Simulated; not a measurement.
# LaGaO3 (R-3c): melt, quench and glass, part 4 of 4

What does a liquid and a glass of the formula of LaGaO3 (R-3c) look like? Random packing, a short run at 3300 K, a quench and a relaxation.

DFT PBE, scalar-relativistic, plane waves, PAW. The steps go on from the part before.

## Step 15: The glass on a finer mesh

input.yaml reads:

```yaml
crystal:
  lattice:
    - [6.8035915344, 0.0, 0.0]
    - [0.0, 6.8035915344, 0.0]
    - [0.0, 0.0, 6.8035915344]
  atoms:
    - { symbol: Ga, position: [0.6369968984, 0.0267169572, 0.5346136984] }
    - { symbol: Ga, position: [0.8287325369, 0.6522768446, 0.5106625929] }
    - { symbol: Ga, position: [0.0075413912, 0.8598189596, 0.8109972897] }
    - { symbol: Ga, position: [0.2116237417, 0.2597711967, 0.8626464402] }
    - { symbol: La, position: [0.71211359, 0.2629989774, 0.0270410842] }
    - { symbol: La, position: [0.3960281431, 0.5021072466, 0.5251560904] }
    - { symbol: La, position: [0.1568145429, 1.0394289338, 0.302946619] }
    - { symbol: La, position: [0.5056955951, 0.7561510033, 0.0349019478] }
    - { symbol: O, position: [0.189531405, 0.2331523391, 0.5916360797] }
    - { symbol: O, position: [0.5242463578, 0.0874389698, 0.286061268] }
    - { symbol: O, position: [0.8179400731, 0.9243013945, 0.9919040757] }
    - { symbol: O, position: [0.6421284978, 0.2404802163, 0.6889980686] }
    - { symbol: O, position: [0.5841880629, 0.7701802774, 0.6432787155] }
    - { symbol: O, position: [0.7001054826, 0.5424930187, 0.3018559776] }
    - { symbol: O, position: [0.2448004153, -0.0316018015, 0.9118624897] }
    - { symbol: O, position: [0.9087803717, 0.9273610972, 0.5241918671] }
    - { symbol: O, position: [0.0136189711, 0.6036137501, 0.7066150403] }
    - { symbol: O, position: [0.0463863293, 0.2844356478, 0.0750084823] }
    - { symbol: O, position: [0.2809828678, 0.7242719885, 0.2929402] }
    - { symbol: O, position: [0.4093355206, 0.4495139329, 0.9153007717] }
basis:
  ecutwfc: 420
kpoints:
  mp_grid: { grid: [2, 2, 2] }
hamiltonian:
  xc: pbe
scf:
  occupations: { method: gaussian, width: 0.05 }
  n_extra_bands: 140
output:
  forces: true
  stress: true
  eigenvalues: true
  populations: true
  dos: { projected: true, de: 0.05 }
  bader: true
  write_density: true
  write_potential: true
  elf: true
  volumetric_format: npy
```

The run is started by

```bash
$ dft run input.yaml --threads 8 --pin off --max-ram 14336MiB --backend cpu --events-out ev --progress --plain --runs-dir out
```

The program printed:

```text
Warning: RAYON_NUM_THREADS=8 ignored (pool sized by the plan → 8); use --threads N
La: projections on atomic orbitals take those of the free atom [Kr 4d10] 4f0 5s2 5p6 5d1 6s2, of charge +0.00 (hamiltonian.pseudopotentials.projection_atoms); the dataset's partial waves leave at most 1.9e-5 of an orbital's norm unspanned inside its sphere
scf.n_extra_bands = 140 over 84 filled bands (N_el = 168.0): the run solves 224 bands
Engine: dft, aarch64-unknown-linux-gnu
Pseudopotentials: kind: paw
Pseudopotential: Ga, paw, valence charge 13, recommended cutoff 420 eV (normal), Ga.paw
Pseudopotential: La, paw, valence charge 11, recommended cutoff 420 eV (normal), La.paw
Pseudopotential: O, paw, valence charge 6, recommended cutoff 420 eV (normal), O.paw
Functional definition: PBE
  parameter kappa = 0.804
  parameter beta = 0.06672455060314922
  exchange = pbe_x(kappa = kappa, mu = beta*pi^2/3)
  correlation = pbe_c(beta = beta)
Crystal: 20 atoms, lattice volume = 314.930 Å³
Basis set: ecut = 420 eV, 6187 PW (Γ), exchange–correlation on 96×96×96 points (8 copies of the dense FFT grid, shifted against one another)
Bands: 224, of which v1, the nominal top of the filled ones, is band 84 counted from 1 (83 counted from 0)
Symmetry: 1 space group operations
Space group: P1 (ITA 1), of the structure as read, at distance tolerance 6.8e-5 Å
k-points: 8
Non-local potential: Ga, projectors of the file, l = 0: 2, l = 1: 2, l = 2: 3, l = 3: 1
Non-local potential: La, projectors of the file, l = 0: 3, l = 1: 2, l = 2: 2, l = 3: 3
Non-local potential: O, projectors of the file, l = 0: 2, l = 1: 2, l = 2: 1
PAW form: soft (Blöchl's): semilocal exchange-correlation on the pseudo side does not see the compensation charge
PAW one-centre angular grid: Ga, 590 points (default); XC on 64 Gauss nodes
PAW one-centre angular grid: La, 590 points (default); XC on 64 Gauss nodes
PAW one-centre angular grid: O, 110 points (default); XC on 64 Gauss nodes
Initial density: superposition of atomic densities (neutral atoms: chi_scale 0, normalization atom), corrected by the library's trained network
Initial wavefunctions: pseudopotential atomic-orbital guess
Functional: x = pbe(κ = 0.804, μ = 0.2195149727645171), c = pbe(β = 0.06672455060314922)
SCF iter   1: F=—  HF=-46961.611321 eV  |F-HF|=—  |Δ(HF+E_count)|=         —  Δρ=3.18e-3  dr2=3.26e-2  ethr=1.77e-3  ⟨swp⟩=5.0  Hψ=7527  notcnv=0  defer=708
preconditioner: auto → Resta (q_TF=auto, 2.457 Å⁻¹)  ε∞=2.4  [insulator: Δε(μ)=2.630 eV  Ē_g=22.544 eV  σ=0.050 eV  W_gap=1.00  n_scr=80 (ndim 8)  ℏωp=26.5 eV  f_vac=0.083  D(μ)=0.00/eV (n_scr^D=0)  ε∞_Penn≈2.4]
SCF iter   2: F=—  HF=-46961.612091 eV  |F-HF|=—  |Δ(HF+E_count)|=   7.70e-4  Δρ=2.00e-3  dr2=7.62e-3  ethr=1.94e-5  ⟨swp⟩=1.0  Hψ=2064  notcnv=0  defer=848
SCF iter   3: F=—  HF=-46961.612724 eV  |F-HF|=—  |Δ(HF+E_count)|=   6.33e-4  Δρ=8.58e-4  dr2=1.76e-3  ethr=4.54e-6  ⟨swp⟩=2.0  Hψ=1345  notcnv=0  defer=848
SCF iter   4: F=—  HF=-46961.613683 eV  |F-HF|=—  |Δ(HF+E_count)|=   9.59e-4  Δρ=4.10e-4  dr2=4.72e-4  ethr=1.05e-6  ⟨swp⟩=2.0  Hψ=1270  notcnv=0  defer=848
SCF iter   5: F=—  HF=-46961.613943 eV  |F-HF|=—  |Δ(HF+E_count)|=   2.59e-4  Δρ=1.33e-4  dr2=5.42e-5  ethr=2.81e-7  ⟨swp⟩=2.0  Hψ=1239  notcnv=0  defer=848
SCF iter   6: F=—  HF=-46961.613886 eV  |F-HF|=—  |Δ(HF+E_count)|=   5.68e-5  Δρ=3.68e-5  dr2=4.85e-6  ethr=3.23e-8  ⟨swp⟩=2.0  Hψ=1273  notcnv=0  defer=848
SCF iter   7: F=—  HF=-46961.613893 eV  |F-HF|=—  |Δ(HF+E_count)|=   7.35e-6  Δρ=2.15e-5  dr2=1.43e-6  ethr=2.88e-9  ⟨swp⟩=2.0  Hψ=1347  notcnv=0  defer=848
SCF iter   8: F=—  HF=-46961.613894 eV  |F-HF|=—  |Δ(HF+E_count)|=   7.13e-7  Δρ=6.92e-6  dr2=1.21e-7  ethr=8.52e-10  ⟨swp⟩=2.0  Hψ=1347  notcnv=0  defer=848
SCF iter   9: F=-46961.613894 eV  HF=-46961.613894 eV  |F-HF|=1.25e-8  |Δ(HF+E_count)|=   1.80e-7  Δρ=3.30e-6  dr2=3.06e-8  ethr=5.95e-11  ⟨swp⟩=17.5  Hψ=15197  notcnv=0
SCF 1 converged in 9 iterations: F = -46961.613894 eV  dr2 = 3.06e-8
SCF converged after 9 iterations
Free energy (F): -46961.613894 eV
Harris-Foulkes:  -46961.613894 eV  (|F-HF|=1.25e-8)
Internal energy: -46961.613894 eV  (E = F + TS)
E sigma→0 (E₀):  -46961.613894 eV
Fermi energy:    8.400973 eV
--- Per-component energies (eV) ---
  E_band       = -442.267596
  E_kinetic    = 3329.694913
  E_local      = -15452.510807  (includes V_loc(G=0)·N_el)
  E_nonlocal   = 2685.841206
  E_hartree    = 6659.907345
  E_xc         = -1716.222750
  E_vxc        = -1948.814565  (∫ρ·V_xc dr)
  E_paw        = -31546.903756  (= ΣΔE_a)
  E_vpaw       = -2376.320195  (= ΣTr[D̂ρ^β])
  E_aug_tail   = 0.028684  (compensation charges beyond the density's cutoff)
  E_ewald      = -10921.448730
  E_smearing   = -0.000000  (= −TS)
  E_closure    = -0.000000  (closes the sum)
  Σ components = -46961.613894   (vs F -46961.613894, Δ=0.00e0)
--- Forces (eV/Å), atoms counted from 1 ---
  atom   1  Ga     0.00705944    -0.01208237    -0.04438919
  atom   2  Ga     0.00887413    -0.06866213     0.00916459
  atom   3  Ga     0.03605208    -0.04888576    -0.05253131
  atom   4  Ga     0.01845784     0.00190965    -0.08264762
  atom   5  La     0.12590721     0.09792514    -0.05798102
  atom   6  La    -0.19594700    -0.11855062    -0.13917784
  atom   7  La     0.07158285    -0.14559417     0.03608791
  atom   8  La     0.02303144    -0.08971814     0.16608543
  atom   9  O      0.10403459     0.08152172     0.08480839
  atom  10  O      0.06176159    -0.07712536     0.07343133
  atom  11  O      0.09209703     0.04266847     0.05348009
  atom  12  O      0.08175580     0.13698598    -0.07334714
  atom  13  O      0.02357721    -0.00857394     0.09979757
  atom  14  O     -0.04832051     0.02005911    -0.07557647
  atom  15  O     -0.13137440     0.04035070    -0.07120904
  atom  16  O     -0.10512699     0.04586156    -0.03681280
  atom  17  O      0.09787562     0.02718722     0.06569142
  atom  18  O     -0.14511899     0.02356670    -0.00304339
  atom  19  O     -0.03069102     0.08458644     0.00881911
  atom  20  O     -0.09560036    -0.03351539     0.03929862
  max |Σ_I F_I| component: 1.12e-4 eV/Å
--- Stress (GPa, compression-positive) ---
        1.543118       0.558582      -2.693191
        0.558582       2.208154       0.243285
       -2.693191       0.243285      -4.131658
  P = ⅓ Tr σ = -0.1268 GPa (-1.268 kbar)
--- Band table (eV; the first three rows and the last of 8) ---
  k-point 0: bands = ["-22.9801", "-22.8633", "-22.7805", "-22.7486", "-11.1189", "-10.4906", "-10.3328", "-10.2361", "-10.1832", "-10.1633", "-10.0197", "-9.7798", "-9.6323", "-9.4985", "-9.3564", "-9.1447", "-6.8616", "-6.7636", "-6.6805", "-6.6457", "-6.5621", "-6.5197", "-6.4347", "-6.3938", "-6.3690", "-6.3132", "-6.2674", "-6.2295", "-6.2112", "-6.1937", "-6.1779", "-6.1749", "-6.0412", "-6.0002", "-5.8361", "-5.7901", "-5.7533", "-5.7255", "-5.6655", "-5.6381", "-5.5252", "-5.4757", "-5.4221", "-5.3697", "-5.1802", "-4.9851", "-4.8273", "-4.5191", "1.6138", "1.6823", "2.0487", "2.2293", "3.2315", "3.4415", "3.6354", "4.0130", "4.2659", "4.2819", "4.4387", "4.5151", "4.8365", "4.9581", "5.0553", "5.2740", "5.3032", "5.3666", "5.4522", "5.5192", "5.6222", "5.6737", "5.7164", "5.7989", "5.8889", "6.0146", "6.0353", "6.1390", "6.3096", "6.3703", "6.4547", "6.4735", "6.6288", "6.7873", "6.9082", "7.0549", "9.7098", "11.2215", "11.4853", "11.5927", "11.7066", "11.7221", "11.7931", "11.8298", "11.8703", "11.8847", "11.9382", "11.9756", "12.0002", "12.0255", "12.0320", "12.0566", "12.0717", "12.0813", "12.1276", "12.1354", "12.1599", "12.1690", "12.2076", "12.2429", "12.2595", "12.2629", "12.3064", "12.3442", "12.3915", "12.4196", "12.4595", "12.5245", "12.5534", "12.7914", "12.9876", "13.0581", "13.1368", "13.2546", "13.3717", "13.7856", "13.9049", "14.2428", "14.3561", "14.5533", "14.5788", "14.8512", "14.9218", "15.0423", "15.4651", "15.6354", "15.6815", "15.9388", "16.0985", "16.1952", "16.3074", "16.4867", "16.6289", "16.9392", "17.1407", "17.2345", "17.5454", "18.2243", "18.4922", "18.6087", "18.8920", "18.9475", "19.0756", "19.5162", "19.9369", "20.1445", "20.3193", "20.5646", "20.8642", "21.3222", "21.3994", "21.5025", "21.8334", "22.0512", "22.5256", "22.6302", "22.7258", "22.9452", "23.2730", "23.5291", "23.8729", "24.0356", "24.2802", "24.4334", "24.6912", "24.8212", "25.1463", "25.2990", "25.5885", "25.6654", "25.9017", "26.0145", "26.2557", "26.5302", "26.6337", "27.0460", "27.2394", "27.3153", "27.4795", "27.6961", "27.8728", "28.0403", "28.2032", "28.3350", "28.5876", "28.7194", "28.9471", "29.1853", "29.3202", "29.5534", "29.6588", "29.7846", "29.9796", "30.2819", "30.3519", "30.6363", "30.8250", "30.8680", "30.9766", "31.2849", "31.4430", "31.5019", "31.7575", "31.8534", "32.0334", "32.2104", "32.2949", "32.5510", "32.5877", "32.9143", "33.0826", "33.2397", "33.3456", "33.4202", "33.6581", "33.7788"]
[... 3 lines left out ...]
--- Löwdin populations: 20 sites ---
  site symbol       q [e]
     0     Ga     12.0818
     1     Ga     12.0461
     2     Ga     12.0425
     3     Ga     12.0986
     4     La      9.9401
     5     La      9.9379
     6     La      9.9551
     7     La      9.9573
     8      O      6.5988
     9      O      6.6411
    10      O      6.6277
    11      O      6.6427
    12      O      6.6305
    13      O      6.6457
    14      O      6.6317
    15      O      6.6155
    16      O      6.6623
    17      O      6.5905
    18      O      6.5396
    19      O      6.5965
  spilling = 0.003083 (of n_electrons = 168.000000)
--- Bader charges: 20 sites ---
  site symbol  charge [e]  shift [e]
     0     Ga      1.7639     0.0127
     1     Ga      1.7285     0.0115
     2     Ga      1.7529     0.0114
     3     Ga      1.7695     0.0122
     4     La      2.0874     0.0002
     5     La      2.0776     0.0003
     6     La      2.0789     0.0003
     7     La      2.0860     0.0003
     8      O     -1.2686     0.0034
     9      O     -1.3150     0.0029
    10      O     -1.2890     0.0040
    11      O     -1.2758     0.0048
    12      O     -1.2886     0.0040
    13      O     -1.2794     0.0042
    14      O     -1.2830     0.0046
    15      O     -1.2729     0.0055
    16      O     -1.2170     0.0068
    17      O     -1.2678     0.0038
    18      O     -1.2932     0.0002
    19      O     -1.2943     0.0030
  estimated error of the sums over rays = 3.5e-4 e
```

It took 32 s on 8 threads of Arm Neoverse V1, shared host; peak memory 2.2 GiB.

This gives: volume 15.747 Å³/atom, pressure -0.13 GPa, gap on the mesh 2.62 eV.

The density of states, summed over windows 1 eV wide (valence-band top at zero):

```tsv
from	to	total	O 2p	La 4f	La 5d	Ga 4s
-7	-6	0.00	0.00	0.00	0.00	0.00
-6	-5	4.53	2.61	0.02	0.19	1.29
-5	-4	3.47	1.98	0.03	0.16	0.79
-4	-3	8.16	5.83	0.05	0.62	0.13
-3	-2	13.33	10.30	0.13	1.12	0.05
-2	-1	22.32	18.65	0.34	1.84	0.04
-1	0	19.71	17.44	0.52	0.76	0.03
0	1	0.48	0.44	0.01	0.01	0.00
1	2	0.00	0.00	0.00	0.00	0.00
2	3	0.03	0.00	0.00	0.00	0.01
3	4	2.03	0.40	0.18	0.22	0.58
4	5	27.04	1.05	19.94	3.45	0.73
5	6	42.30	2.07	32.48	4.72	1.01
```

Density in a lattice plane of the grid's cell (edges 6.80 and 6.80 Å, at 0.524 of the third edge), which holds Ga and La and O.

Ten even steps from ' ' (0.01 e/Å³) to '@' (39.56 e/Å³):
```
                                          ......
                                          ......
                                                
                                                
                                                
                                      ::--..    
                                      ++@@--    
                                      ..::..    
                                                
                                                
                                                
                                                
                                                
                                                
                                                
                                                
                                                
                              ..                
                            ::##++..            
                            ::##++..            
```
Columns run along the first of these edges and rows up along the second, over one cell in 24 and 20 even steps from the bottom left corner. Atoms in the plane (fractional): Ga at (0.64, 0.03), Ga at (0.83, 0.65), La at (0.40, 0.50), O at (0.91, 0.93).

ELF in the same plane.

Ten even steps from ' ' (0.01) to '@' (0.86):
```
@@##::                ....::..  ....::##@@**++%%
@@##::                ..::::::::::..::##@@**++%%
%%++..                ::==++++==--....++%%@@@@@@
--..                ..--**##%%##++::..::--++**++
..                    ::**%%%%##++::......::::..
......          ..::....::++**++--::..      ....
::--::      ..==##%%##++--..::::::::..  ..  ..::
----::..  ..**@@@@@@@@@@%%--......::..      ..::
----::    --%%@@##----##@@##::  ....::::::::::::
....      ==@@@@++    ++@@@@--  ......::::......
          ::##@@##--==##@@%%::      ........    
    ..::::..--##@@@@@@@@@@++..                  
  --**####**--::==##%%##==..  ......            
::**%%@@@@@@%%++::......  ..::--==--::..        
--**@@@@@@@@@@%%==..      ..--======--..        
..++%%@@@@@@@@%%++..    ....::------::..        
  ::++##%%%%%%**--..    ....::::::::....        
    ..::======--..    ....::..  ........::----::
==..    ......        ..::..        ..::**%%%%##
@@==                  ..::..        ::++@@@@@@@@
```
Columns run along the first of these edges and rows up along the second, over one cell in 24 and 20 even steps from the bottom left corner. Atoms in the plane (fractional): Ga at (0.64, 0.03), Ga at (0.83, 0.65), La at (0.40, 0.50), O at (0.91, 0.93).

Both are smooth fields of the valence electrons: close to the nuclei they are not physical.

Maxima of ELF outside the ion cores: 0.87 beside O, off the lines to its neighbours, 0.6 Å from O; 0.86 in the shell around O, 0.6 Å from O.

## Step 16: Outcome

The summary covers parts 1 to 4.

| quantity | value |
| --- | --- |
| liquid: length | 240 steps of 2 fs |
| liquid: temperature, first and last step | 3135 and 4160 K |
| liquid: temperature, second half | mean 3099 K, from 1734 to 4804 K |
| liquid: potential energy, second half | +142 meV/atom from this run's first step |
| quench: length | 240 steps of 2 fs |
| quench: temperature, first and last step | 3135 and 430 K |
| quench: temperature, second half | mean 1118 K, from 357 to 2024 K |
| quench: potential energy, second half | -194 meV/atom from this run's first step |
| glass over crystal | +166 meV/atom |
| volume of glass over crystal | 1.295 |
| gap on the mesh, glass and crystal | 2.62 eV, 3.36 eV |

**Reading.** Liquid: Against a set 3300 K the second half averages 3099 K with a spread of 590 K (in equilibrium 20 atoms would scatter by about 602 K, over a far longer run). The bonding pattern changes, first at 162.0 fs: O9–O15 breaks. No element travels much more than 1 Å, so the liquid hasn't yet diffused. Quench: Under a schedule from 3300 to 300 K over 480 fs, the atoms average 608 K over the last tenth of the run. Such a rate, of order 10^16 K/s, is far beyond any furnace or quench, and the atoms lag the set-point. Over the second half O atoms stand 0.6 Å (root mean square) from where they began, and the farthest move is 1.5 Å. The glass lies 166 meV/atom above the crystal at +29.5 % in volume. It was relaxed at the zone centre and read on a 2×2×2 mesh, where it is no exact minimum (largest force component 0.20 eV/Å), and it is one small sample. The runs last under a picosecond at the zone centre alone, so the structures keep a memory of the random packing. Spin–orbit coupling is left out.
